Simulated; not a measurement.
**C₃H₆ClFHfN₂O: a spread of methods and bases**

How do the results and run time of C₃H₆ClFHfN₂O respond when the settings are drawn wide?

Computed with an electronic-structure code, Gaussian basis. Level: the settings change from run to run.

### Step 1. The molecule

The geometry comes from an earlier relaxation with PBE0-D4 in a triple-zeta def2 set; it is a stationary point, not always the lowest conformer. Hf takes a core potential in def2 sets; no spin-orbit term is included.

SMILES `C[N](C)[Hf]([F])([Cl])[N]=C=O`, 15 atoms, charge 0, spin multiplicity 1.

Atoms are counted from 1 here; the program's logs count them from 0.

Bond lengths: C1–N2 1.443 Å, C1–H10 1.098 Å, C1–H11 1.098 Å, C1–H12 1.092 Å, N2–C3 1.448 Å, N2–Hf4 1.994 Å, C3–H13 1.097 Å, C3–H14 1.097 Å, C3–H15 1.097 Å, Hf4–F5 1.901 Å, Hf4–Cl6 2.362 Å, Hf4–N7 2.041 Å, N7–C8 1.201 Å, C8–O9 1.165 Å. Angles: N2–C1–H10 111.2°, N2–C1–H11 111.2°, N2–C1–H12 110.8°, H10–C1–H11 107.7°, H10–C1–H12 107.9°, H11–C1–H12 108.0°, C1–N2–C3 113.6°, C1–N2–Hf4 130.0°, C3–N2–Hf4 116.4°, N2–C3–H13 111.4°, N2–C3–H14 111.4°, N2–C3–H15 111.2°, H13–C3–H14 108.4°, H13–C3–H15 107.2°, H14–C3–H15 107.1°, N2–Hf4–F5 106.7°, N2–Hf4–Cl6 107.8°, N2–Hf4–N7 107.0° and more.

### Step 2. HSE06/def2-mTZVP

This run has a grid of angular degree 47, relativity set to none.

Input file in.yaml:

```yaml
crystal:
  periodic: [false, false, false]
  atoms:
    - {symbol: C, position_ang: [0.200812, 1.453322, 1.534257]}
    - {symbol: N, position_ang: [0.030261, 0.275723, 0.717406]}
    - {symbol: C, position_ang: [1.047138, -0.731770, 0.933633]}
    - {symbol: Hf, position_ang: [-1.382548, -0.163860, -0.619987]}
    - {symbol: F, position_ang: [-2.519614, 1.355398, -0.732753]}
    - {symbol: Cl, position_ang: [-2.508619, -2.100689, 0.128094]}
    - {symbol: N, position_ang: [-0.431818, -0.566886, -2.380832]}
    - {symbol: C, position_ang: [0.144605, -0.791858, -3.410047]}
    - {symbol: O, position_ang: [0.702823, -1.011033, -4.408539]}
    - {symbol: H, position_ang: [1.165949, 1.937255, 1.335531]}
    - {symbol: H, position_ang: [0.167082, 1.203100, 2.602608]}
    - {symbol: H, position_ang: [-0.588141, 2.181284, 1.333671]}
    - {symbol: H, position_ang: [2.047269, -0.348856, 0.694414]}
    - {symbol: H, position_ang: [1.048796, -1.081197, 1.973722]}
    - {symbol: H, position_ang: [0.876003, -1.609953, 0.298831]}
basis:
  gaussian: {orbitals: def2-mTZVP, final_grid: {core_spheres: 20, valence_spheres: 16, degree: 47}}
hamiltonian: {xc: {name: HSE06}, pseudopotentials: {relativity: none}}
```

Started as:

```sh
$ dft run in.yaml --threads 2 --pin off --events-out ev --progress --plain --max-ram 32768MiB --backend cpu
```

Output:

```text
Functional definition: HSE06
  name "HSE06"
  cite "Heyd, Scuseria & Ernzerhof, J. Chem. Phys. 118, 8207 (2003) doi:10.1063/1.1564060"
  cite "Krukau, Vydrov, Izmaylov & Scuseria, J. Chem. Phys. 125, 224106 (2006) doi:10.1063/1.2404663"
  cite "Heyd & Scuseria, J. Chem. Phys. 120, 7274 (2004) doi:10.1063/1.1668634"
  cite "Ernzerhof & Perdew, J. Chem. Phys. 109, 3313 (1998) doi:10.1063/1.476928"
  cite "Perdew, Burke & Ernzerhof, Phys. Rev. Lett. 77, 3865 (1996) doi:10.1103/PhysRevLett.77.3865"
  parent pbe
  parameter a = 0.25
  parameter omega = 0.11/bohr
  # The whole range is PBE's own exchange, as in plane waves. The composition of these papers is wPBEh.
  exchange = pbe_x - a*pbe_x_sr(omega) + a*exact_x_sr(omega)
  correlation = pbe_c
2009 factors; their error is unknown
169 factors; integrals over basis functions are off by at most 3.7e-7 eV
mean field evaluation 1: about -24757.7895 eV, gradient 9.5e1 eV
mean field evaluation 2: about -24687.1471 eV, gradient 2.0e2 eV
mean field evaluation 4: about -24774.6889 eV, gradient 2.1e1 eV
mean field evaluation 8: about -24775.5771 eV, gradient 2.0e-1 eV
mean field evaluation 16: about -24775.6411 eV, gradient 9.8e-4 eV
mean field -24775.64111815 eV, -910.4880175592 hartree, gradient 8.6e-5 eV, S^2 0.000000; 0 other end points of the search recorded, 0 dependent functions left out
reference -24775.64117075 eV, -910.4880194922 hartree; 42, 42 occupied and 172, 172 virtual orbitals, 2009 factors
Total energy: -24775.64117075 eV, -910.4880194922 hartree
```

It took 15 s on 2 threads, shared host.

### Step 3. wB97/def2-TZVPP

Set apart from the defaults: atoms shaken by 0.15 Å, density fitting with def2-universal-jkfit, relativity set to scalar.

Input file in.yaml:

```yaml
crystal:
  periodic: [false, false, false]
  atoms:
    - {symbol: C, position_ang: [0.333511, 1.340130, 1.899622]}
    - {symbol: N, position_ang: [-0.061377, 0.123914, 0.898195]}
    - {symbol: C, position_ang: [1.397532, -0.678465, 0.842703]}
    - {symbol: Hf, position_ang: [-1.356503, 0.059666, -0.391237]}
    - {symbol: F, position_ang: [-2.302857, 1.328624, -0.325535]}
    - {symbol: Cl, position_ang: [-2.329932, -1.882990, 0.416124]}
    - {symbol: N, position_ang: [-0.340007, -0.986172, -2.414296]}
    - {symbol: C, position_ang: [0.287769, -0.867573, -3.483943]}
    - {symbol: O, position_ang: [0.743561, -0.791822, -4.443305]}
    - {symbol: H, position_ang: [1.295855, 2.152126, 1.396639]}
    - {symbol: H, position_ang: [0.132428, 1.228208, 2.950313]}
    - {symbol: H, position_ang: [-0.726292, 1.992369, 1.604534]}
    - {symbol: H, position_ang: [1.923974, -0.530032, 0.944161]}
    - {symbol: H, position_ang: [0.974159, -1.011159, 2.032331]}
    - {symbol: H, position_ang: [0.976910, -1.550539, 0.226659]}
basis:
  gaussian: {orbitals: def2-TZVPP, fitting: {mean_field: def2-universal-jkfit}}
hamiltonian: {xc: {name: wB97}, pseudopotentials: {relativity: scalar}}
output: {forces: true}
```

Started as:

```sh
$ dft run in.yaml --threads 2 --pin off --events-out ev --progress --plain --max-ram 32768MiB --backend cuda --devices 0, --max-vram 18GiB
```

Output (excerpt; [...] marks lines left out):

```text
Functional definition: wB97
  name "wB97"
  cite "Chai & Head-Gordon, J. Chem. Phys. 128, 084106 (2008) doi:10.1063/1.2834918"
  cite "Becke, J. Chem. Phys. 107, 8554 (1997) doi:10.1063/1.475007"
[...]
  # The coefficients of nought are those of the uniform gas.
[...]
      + integral(e_c_pw_opposite_spin*poly(b97_u_opposite, 1, cos1, cos2, cos3, cos4))
996 factors; integrals over basis functions are off by at most 1.6e0 eV
996 factors; integrals over basis functions are off by at most 2.9e-5 eV
[...]
mean field -24806.45530104 eV, -911.6204178939 hartree, gradient 3.3e-5 eV, S^2 0.000000; 0 other end points of the search recorded, 0 dependent functions left out
[...]
reference -24806.45528702 eV, -911.6204173785 hartree; 42, 42 occupied and 357, 357 virtual orbitals, 996 factors
Total energy: -24806.45528702 eV, -911.6204173785 hartree
Relativity: scalar
[...]
Atom 5 at    -2.329932    -1.882990     0.416124 Å, force    -0.973785    -0.685334     0.285938 eV/Å
Atom 6 at    -0.340007    -0.986172    -2.414296 Å, force     0.503033     1.685904     0.117580 eV/Å
Atom 7 at     0.287769    -0.867573    -3.483943 Å, force    -8.766955    -1.052655    15.945252 eV/Å
Atom 8 at     0.743561    -0.791822    -4.443305 Å, force     7.067605     0.977177   -13.816815 eV/Å
Atom 9 at     1.295855     2.152126     1.396639 Å, force    -3.006309    -3.175796     2.159260 eV/Å
Atom 10 at     0.132428     1.228208     2.950313 Å, force     1.017257    -0.715666     0.517982 eV/Å
Atom 11 at    -0.726292     1.992369     1.604534 Å, force     3.149847    -0.873922     1.206374 eV/Å
Atom 12 at     1.923974    -0.530032     0.944161 Å, force   109.870216    33.659381    18.867292 eV/Å
Atom 13 at     0.974159    -1.011159     2.032331 Å, force     2.368568    -0.225914    -3.396080 eV/Å
Atom 14 at     0.976910    -1.550539     0.226659 Å, force     2.313636     1.195953     0.739944 eV/Å
Dipole moment:     0.125487     1.070776     0.872635 e Å
```

It took 12 s on 1 × H100 (card shared with other runs) with 2 threads, shared host.

Largest force 124.368 eV/Å, dipole 6.66 D.

### Step 4. B97M-V/x2c-TZVPPall

This run has unrestricted orbitals, a grid of angular degree 11, high accuracy.

Input file in.yaml:

```yaml
crystal:
  periodic: [false, false, false]
  atoms:
    - {symbol: C, position_ang: [0.200812, 1.453322, 1.534257]}
    - {symbol: N, position_ang: [0.030261, 0.275723, 0.717406]}
    - {symbol: C, position_ang: [1.047138, -0.731770, 0.933633]}
    - {symbol: Hf, position_ang: [-1.382548, -0.163860, -0.619987]}
    - {symbol: F, position_ang: [-2.519614, 1.355398, -0.732753]}
    - {symbol: Cl, position_ang: [-2.508619, -2.100689, 0.128094]}
    - {symbol: N, position_ang: [-0.431818, -0.566886, -2.380832]}
    - {symbol: C, position_ang: [0.144605, -0.791858, -3.410047]}
    - {symbol: O, position_ang: [0.702823, -1.011033, -4.408539]}
    - {symbol: H, position_ang: [1.165949, 1.937255, 1.335531]}
    - {symbol: H, position_ang: [0.167082, 1.203100, 2.602608]}
    - {symbol: H, position_ang: [-0.588141, 2.181284, 1.333671]}
    - {symbol: H, position_ang: [2.047269, -0.348856, 0.694414]}
    - {symbol: H, position_ang: [1.048796, -1.081197, 1.973722]}
    - {symbol: H, position_ang: [0.876003, -1.609953, 0.298831]}
basis:
  gaussian: {orbitals: x2c-TZVPPall, final_grid: {core_spheres: 5, valence_spheres: 4, degree: 11}}
magnetization: {spin_polarized: true, initial_magnetization: 0}
hamiltonian: {xc: {name: B97M-V}}
accuracy: high
output: {forces: true}
```

The command is unchanged.

Output (excerpt; [...] marks lines left out):

```text
Functional definition: B97M-V
  name "B97M-V"
  cite "Mardirossian & Head-Gordon, J. Chem. Phys. 142, 074111 (2015) doi:10.1063/1.4907719"
  cite "Becke, J. Chem. Phys. 107, 8554 (1997) doi:10.1063/1.475007"
  cite "Vydrov & Van Voorhis, J. Chem. Phys. 133, 244103 (2010) doi:10.1063/1.3521275"
  # Of w^i u^j: cxij and so on, Table III.
[...]
  gx(w, u) = cx00 + cx01*u + cx02*u^2 + (cx10 + cx11*u)*w
  gss(w, u) = css00 + css02*u^2 + css10*w + (css32*w^3 + css42*w^4)*u^2
  gos(w, u) = cos00 + cos01*u + cos03*u^3 + cos10*w + cos32*w^3*u^2
[...]
      + integral(e_c_pw_mod_opposite_spin*gos(b97_w_opposite, b97_u_opposite)) + vv10(b, c)
7480 factors; integrals over basis functions are off by at most 1.0e-7 eV
[...]
mean field -433815.23299180 eV, -15942.4157619227 hartree, gradient 7.9e-8 eV, S^2 0.000000; 0 other end points of the search recorded, 0 dependent functions left out
[...]
Atom 5 at    -2.508619    -2.100689     0.128094 Å, force     0.124646     0.246119    -0.055251 eV/Å
Atom 6 at    -0.431818    -0.566886    -2.380832 Å, force    -0.166608     0.111026     0.297402 eV/Å
Atom 7 at     0.144605    -0.791858    -3.410047 Å, force    -0.047461     0.132797     0.068021 eV/Å
Atom 8 at     0.702823    -1.011033    -4.408539 Å, force     0.032751    -0.186639     0.050281 eV/Å
Atom 9 at     1.165949     1.937255     1.335531 Å, force    -0.311783     0.045923     0.058561 eV/Å
Atom 10 at     0.167082     1.203100     2.602608 Å, force    -0.023992    -0.067547    -0.123448 eV/Å
Atom 11 at    -0.588141     2.181284     1.333671 Å, force     0.171373    -0.078067     0.292444 eV/Å
Atom 12 at     2.047269    -0.348856     0.694414 Å, force    -0.143133    -0.001224     0.164350 eV/Å
Atom 13 at     1.048796    -1.081197     1.973722 Å, force     0.059713    -0.050014    -0.253071 eV/Å
Atom 14 at     0.876003    -1.609953     0.298831 Å, force     0.030167     0.071413     0.313695 eV/Å
Dipole moment:     0.350932     0.246606     0.518950 e Å
```

Wall time 31 s (1 × H100 (card shared with other runs) with 2 threads, shared host); peak host memory 1.8 GiB.

Largest force 0.523 eV/Å, dipole 3.23 D, ⟨S²⟩ 0.000.

### Step 5. wB97X/def2-mTZVPP

This run has multiplicity 3.

in.yaml: that of step 4 with these lines changed.

```diff
@@ -19,6 +19,5 @@
 basis:
-  gaussian: {orbitals: x2c-TZVPPall, final_grid: {core_spheres: 5, valence_spheres: 4, degree: 11}}
-magnetization: {spin_polarized: true, initial_magnetization: 0}
-hamiltonian: {xc: {name: B97M-V}}
-accuracy: high
+  gaussian: {orbitals: def2-mTZVPP}
+magnetization: {spin_polarized: true, initial_magnetization: 2}
+hamiltonian: {xc: {name: wB97X}}
 output: {forces: true}
```

Started as:

```sh
$ dft run in.yaml --threads 2 --pin off --events-out ev --progress --plain --max-ram 32768MiB --backend cpu
```

Output (excerpt; [...] marks lines left out):

```text
Functional definition: wB97X
  name "wB97X"
  cite "Chai & Head-Gordon, J. Chem. Phys. 128, 084106 (2008) doi:10.1063/1.2834918"
  cite "Becke, J. Chem. Phys. 107, 8554 (1997) doi:10.1063/1.475007"
[...]
  # The coefficients of nought are those of the uniform gas.
[...]
      + exact_x_lr(omega)
[...]
      + integral(e_c_pw_opposite_spin*poly(b97_u_opposite, 1, cos1, cos2, cos3, cos4))
2114 factors; their error is unknown
552 factors; integrals over basis functions are off by at most 1.8e-5 eV
[...]
mean field -24786.33080248 eV, -910.8808562127 hartree, gradient 1.2e-6 eV, S^2 2.007805; 6 other end points of the search recorded, 0 dependent functions left out
[...]
reference -24786.33076274 eV, -910.8808547524 hartree; 43, 41 occupied and 203, 205 virtual orbitals, 2114 factors
Total energy: -24786.33076274 eV, -910.8808547524 hartree
[...]
Atom 5 at    -2.508619    -2.100689     0.128094 Å, force    -0.320050    -0.712170     0.571328 eV/Å
Atom 6 at    -0.431818    -0.566886    -2.380832 Å, force     0.871890    -0.083967    -1.048665 eV/Å
Atom 7 at     0.144605    -0.791858    -3.410047 Å, force    -0.676304     0.304291     1.059453 eV/Å
Atom 8 at     0.702823    -1.011033    -4.408539 Å, force     0.535417    -0.226262    -0.915427 eV/Å
Atom 9 at     1.165949     1.937255     1.335531 Å, force     0.058401    -0.212501    -0.018554 eV/Å
Atom 10 at     0.167082     1.203100     2.602608 Å, force     0.110448    -0.167049    -0.057963 eV/Å
Atom 11 at    -0.588141     2.181284     1.333671 Å, force    -0.027592    -0.148039    -0.106106 eV/Å
Atom 12 at     2.047269    -0.348856     0.694414 Å, force    -0.013465     0.184344     0.086168 eV/Å
Atom 13 at     1.048796    -1.081197     1.973722 Å, force    -0.026864     0.206104     0.087072 eV/Å
Atom 14 at     0.876003    -1.609953     0.298831 Å, force    -0.084668     0.214068     0.044216 eV/Å
Dipole moment:     1.117547     0.633546     1.564520 e Å
```

Wall time 5.6 min (2 threads, shared host); peak memory 2.7 GiB.

Largest force 5.199 eV/Å, dipole 9.72 D, ⟨S²⟩ 2.008.

### Step 6. CCSD/def2-TZVP

Set apart from the defaults: finite nuclei, the search for lower states set to full.

in.yaml: that of step 5 with these lines changed.

```diff
@@ -19,5 +19,5 @@
 basis:
-  gaussian: {orbitals: def2-mTZVPP}
-magnetization: {spin_polarized: true, initial_magnetization: 2}
-hamiltonian: {xc: {name: wB97X}}
-output: {forces: true}
+  gaussian: {orbitals: def2-TZVP, nuclear_model: gaussian}
+hamiltonian: {xc: {name: HF}}
+correlation: {method: ccsd}
+scf: {lower_state_search: full}
```

Started as:

```sh
$ dft run in.yaml --threads 2 --pin off --events-out ev --progress --plain --max-ram 32768MiB --backend cuda --devices 0, --max-vram 18GiB
```

Output (excerpt; [...] marks lines left out):

```text
Functional definition: HF
  name "HF"
  cite "Fock, Z. Phys. 61, 126 (1930) doi:10.1007/BF01340294"
  parent pbe
[...]
2273 factors; integrals over basis functions are off by at most 1.2e-3 eV
[...]
mean field -24700.84544503 eV, -907.7393272706 hartree, gradient 2.2e-6 eV, S^2 0.000000; 3 other end points of the search recorded, 0 dependent functions left out
12 core orbitals not correlated: weight in the atoms' cores, before any rotation towards them, 1.000 or more for the frozen orbitals, at most 0.000 for the correlated occupied ones
reference -24700.84544503 eV, -907.7393272706 hartree; 30, 30 occupied and 288, 288 virtual orbitals, 2273 factors
second order -49.86919674 eV of doubles, -0.00000000 eV of singles
cycle   1  -49.04570566 eV  change    8.2e-1 eV  update   1.9e-1
[...]
cycle  12  -50.60635688 eV  change   -3.3e-6 eV  update   6.7e-6
Total energy: -24751.45180192 eV, -909.5990765839 hartree
```

It took 15 s on 1 × H100 (card shared with other runs) with 2 threads, shared host.

T1 0.015.

### Step 7. wB97X/def2-SVPD

Options: atoms shaken by 0.08 Å, a grid of angular degree 11.

Input file in.yaml:

```yaml
crystal:
  periodic: [false, false, false]
  atoms:
    - {symbol: C, position_ang: [0.045309, 1.460305, 1.607126]}
    - {symbol: N, position_ang: [0.038023, 0.209828, 0.695055]}
    - {symbol: C, position_ang: [1.019428, -0.616835, 0.815818]}
    - {symbol: Hf, position_ang: [-1.399409, -0.060087, -0.575894]}
    - {symbol: F, position_ang: [-2.514195, 1.325056, -0.770828]}
    - {symbol: Cl, position_ang: [-2.464521, -2.081359, 0.033132]}
    - {symbol: N, position_ang: [-0.505697, -0.590730, -2.499190]}
    - {symbol: C, position_ang: [0.199013, -0.763566, -3.411006]}
    - {symbol: O, position_ang: [0.720556, -0.941423, -4.319027]}
    - {symbol: H, position_ang: [1.190901, 2.096321, 1.409318]}
    - {symbol: H, position_ang: [0.306950, 1.202875, 2.567906]}
    - {symbol: H, position_ang: [-0.644692, 2.274629, 1.172671]}
    - {symbol: H, position_ang: [2.087873, -0.344940, 0.725720]}
    - {symbol: H, position_ang: [0.977055, -1.079375, 2.063677]}
    - {symbol: H, position_ang: [0.974540, -1.698161, 0.314853]}
basis:
  gaussian: {orbitals: def2-SVPD, final_grid: {core_spheres: 5, valence_spheres: 4, degree: 11}}
hamiltonian: {xc: {name: wB97X}}
output: {forces: true}
```

Started as:

```sh
$ dft run in.yaml --threads 2 --pin off --events-out ev --progress --plain --max-ram 32768MiB --backend cpu
```

Output (excerpt; [...] marks lines left out):

```text
Functional definition: wB97X
  name "wB97X"
  cite "Chai & Head-Gordon, J. Chem. Phys. 128, 084106 (2008) doi:10.1063/1.2834918"
  cite "Becke, J. Chem. Phys. 107, 8554 (1997) doi:10.1063/1.475007"
[...]
  # The coefficients of nought are those of the uniform gas.
[...]
      + exact_x_lr(omega)
[...]
      + integral(e_c_pw_opposite_spin*poly(b97_u_opposite, 1, cos1, cos2, cos3, cos4))
2210 factors; their error is unknown
775 factors; integrals over basis functions are off by at most 2.7e-5 eV
[...]
mean field -24771.43444288 eV, -910.3334250944 hartree, gradient 5.4e-5 eV, S^2 0.000000; 0 other end points of the search recorded, 0 dependent functions left out
[...]
reference -24771.43439407 eV, -910.3334233008 hartree; 42, 42 occupied and 214, 214 virtual orbitals, 2210 factors
Total energy: -24771.43439407 eV, -910.3334233008 hartree
[...]
Atom 5 at    -2.464521    -2.081359     0.033132 Å, force    -0.211414    -0.194529     0.242601 eV/Å
Atom 6 at    -0.505697    -0.590730    -2.499190 Å, force    -3.539967     1.585159     6.452180 eV/Å
Atom 7 at     0.199013    -0.763566    -3.411006 Å, force    -6.219108     1.855198     9.419452 eV/Å
Atom 8 at     0.720556    -0.941423    -4.319027 Å, force     8.945013    -2.739261   -14.155575 eV/Å
Atom 9 at     1.190901     2.096321     1.409318 Å, force    -2.983414    -1.847779     0.080913 eV/Å
Atom 10 at     0.306950     1.202875     2.567906 Å, force    -0.870506    -0.654917     3.224613 eV/Å
Atom 11 at    -0.644692     2.274629     1.172671 Å, force     0.305165    -1.447308     1.666478 eV/Å
Atom 12 at     2.087873    -0.344940     0.725720 Å, force    -0.244149     0.779121    -0.336409 eV/Å
Atom 13 at     0.977055    -1.079375     2.063677 Å, force     0.501221     1.067745    -2.942604 eV/Å
Atom 14 at     0.974540    -1.698161     0.314853 Å, force    -0.427485     2.325960     0.334173 eV/Å
Dipole moment:     0.283658     0.621180     0.703954 e Å
```

Wall time 24 s (2 threads, shared host); peak memory 1.4 GiB.

Largest force 16.968 eV/Å, dipole 4.71 D.

### Step 8. revPBE/def2-mTZVPP

This run has unrestricted orbitals, D3(BJ) dispersion.

Input file in.yaml:

```yaml
crystal:
  periodic: [false, false, false]
  atoms:
    - {symbol: C, position_ang: [0.200812, 1.453322, 1.534257]}
    - {symbol: N, position_ang: [0.030261, 0.275723, 0.717406]}
    - {symbol: C, position_ang: [1.047138, -0.731770, 0.933633]}
    - {symbol: Hf, position_ang: [-1.382548, -0.163860, -0.619987]}
    - {symbol: F, position_ang: [-2.519614, 1.355398, -0.732753]}
    - {symbol: Cl, position_ang: [-2.508619, -2.100689, 0.128094]}
    - {symbol: N, position_ang: [-0.431818, -0.566886, -2.380832]}
    - {symbol: C, position_ang: [0.144605, -0.791858, -3.410047]}
    - {symbol: O, position_ang: [0.702823, -1.011033, -4.408539]}
    - {symbol: H, position_ang: [1.165949, 1.937255, 1.335531]}
    - {symbol: H, position_ang: [0.167082, 1.203100, 2.602608]}
    - {symbol: H, position_ang: [-0.588141, 2.181284, 1.333671]}
    - {symbol: H, position_ang: [2.047269, -0.348856, 0.694414]}
    - {symbol: H, position_ang: [1.048796, -1.081197, 1.973722]}
    - {symbol: H, position_ang: [0.876003, -1.609953, 0.298831]}
basis:
  gaussian: {orbitals: def2-mTZVPP}
magnetization: {spin_polarized: true, initial_magnetization: 0}
hamiltonian: {xc: {name: revPBE}, dispersion: d3bj}
```

The command is unchanged.

Output:

```text
Functional definition: revPBE
  name "revPBE"
  cite "Zhang & Yang, Phys. Rev. Lett. 80, 890 (1998) doi:10.1103/PhysRevLett.80.890"
  cite "Perdew, Burke & Ernzerhof, Phys. Rev. Lett. 77, 3865 (1996) doi:10.1103/PhysRevLett.77.3865"
  parameter kappa = 1.245
  parameter beta = 0.06672455060314922
  exchange = pbe_x(kappa = kappa, mu = beta*pi^2/3)
  correlation = pbe_c(beta = beta)
2101 factors; their error is unknown
mean field evaluation 1: about -24765.7751 eV, gradient 7.7e1 eV
mean field evaluation 2: about -24614.5955 eV, gradient 1.9e2 eV
mean field evaluation 4: about -24784.4574 eV, gradient 3.4e1 eV
mean field evaluation 8: about -24789.2274 eV, gradient 5.3e-1 eV
mean field evaluation 16: about -24789.1930 eV, gradient 3.7e-3 eV
mean field -24789.19298945 eV, -910.9860396438 hartree, gradient 2.7e-5 eV, S^2 0.000000; 0 other end points of the search recorded, 0 dependent functions left out
reference -24789.19305288 eV, -910.9860419750 hartree; 42, 42 occupied and 204, 204 virtual orbitals, 2101 factors
Total energy: -24790.09344246 eV, -911.0191306814 hartree
```

Wall time 16 s (2 threads, shared host).

⟨S²⟩ 0.000.

(Part 1 of 2 ends here.)

Hardware used for the timed runs behind this: 2 threads (processor not recorded), plus one NVIDIA H100 GPU for 3 of the runs. Some GPUs were shared, and the program was a development build.
